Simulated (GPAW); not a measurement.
**ErH in GPAW: convergence with smearing width (eV)**

Input of the first run (smearing width (eV) 0.5); the others differ in this setting and in those tied to it:

run.py

```python
from ase.dft.bandgap import bandgap
from ase.io import read, write
from ase.units import GPa
from gpaw import GPAW, PW

atoms = read('POSCAR')
atoms.set_initial_magnetic_moments([3.0, 0.0])

calc = GPAW(mode=PW(800),
            xc='MGGA_X_R2SCAN+MGGA_C_R2SCAN',
            kpts={'size': (7, 7, 7), 'gamma': True},
            occupations={'name': 'fermi-dirac', 'width': 0.5},
            nbands=25,
            convergence={'density': 1e-05, 'energy': 1e-05},
            maxiter=100,
            txt='gpaw.txt')
atoms.calc = calc
energy = atoms.get_potential_energy()
forces = atoms.get_forces()
stress = atoms.get_stress()
calc.write('gs.gpw')
write('result.traj', atoms)
print(f'Energy: {energy:.6f} eV')
print('Forces (eV/A):')
print(forces.round(4))
print('Stress (GPa):', (stress / GPa).round(3))
print('Moments:', calc.get_magnetic_moments().round(3))
print('Fermi level:', round(calc.get_fermi_level(), 4), 'eV')
print(f'Gap: {bandgap(calc)[0]:.4f} eV, direct: {bandgap(calc, direct=True)[0]:.4f} eV')
```

The input POSCAR:

```
ErH
1.0
    0.0000000000      2.4358500000      2.4358500000
    2.4358500000      0.0000000000      2.4358500000
    2.4358500000      2.4358500000      0.0000000000
Er H
1 1
Direct
    0.0000000000      0.0000000000      0.0000000000
    0.5000000000      0.5000000000      0.5000000000
```

Potentials or basis: GPAW PAW data sets (gpaw-data 1.2.1), pw.

Run with:

```sh
$ OMP_NUM_THREADS=1 python run.py
```

The cell comes from a database or a generator and needn't be the stable form of this composition.

Hardware: 1 thread of Arm Neoverse V1, on a shared host.

```csv
smearing width (eV),"energy less the tightest run, at zero smearing (meV/atom)",pressure (GPa),largest site moment (μB),SCF cycles,CPU time (s),peak memory (GiB)
0.5,-354.79,4.20,2.48,18,200,0.96
0.3,-164.70,2.59,2.48,18,210,0.96
0.2,-75.75,1.82,2.45,19,220,0.96
0.15,-35.06,1.43,2.45,22,250,0.96
0.1,-13.77,1.10,2.45,26,290,0.96
0.05,0.00,0.94,2.46,31,350,0.96
0.025,timed out after 290 s,-,-,-,-,-
```

Against the tightest run, the largest site moment stays within 0.02 μB from 0.5 on. Not settled before the last step: the energy (to 1 meV/atom), the pressure (to 0.1 GPa). Narrower smearing needs a denser k mesh, so at a fixed mesh the narrowest width isn't the most accurate. The tightest run that finished is the yardstick and may itself not be fully converged.

Caveat, for the tightest run too: one-centre terms of the f shell are cut off; the magnetic or orbital state may not be the lowest; the PAW data sets were made with another functional, which shifts forces and pressure a little; spin-orbit coupling is left out, which moves the levels of the heavy elements; without U or exact exchange the f levels are misplaced, which can close gaps and shift moments and volumes. The state reached can hang on the start; a lower one may exist.
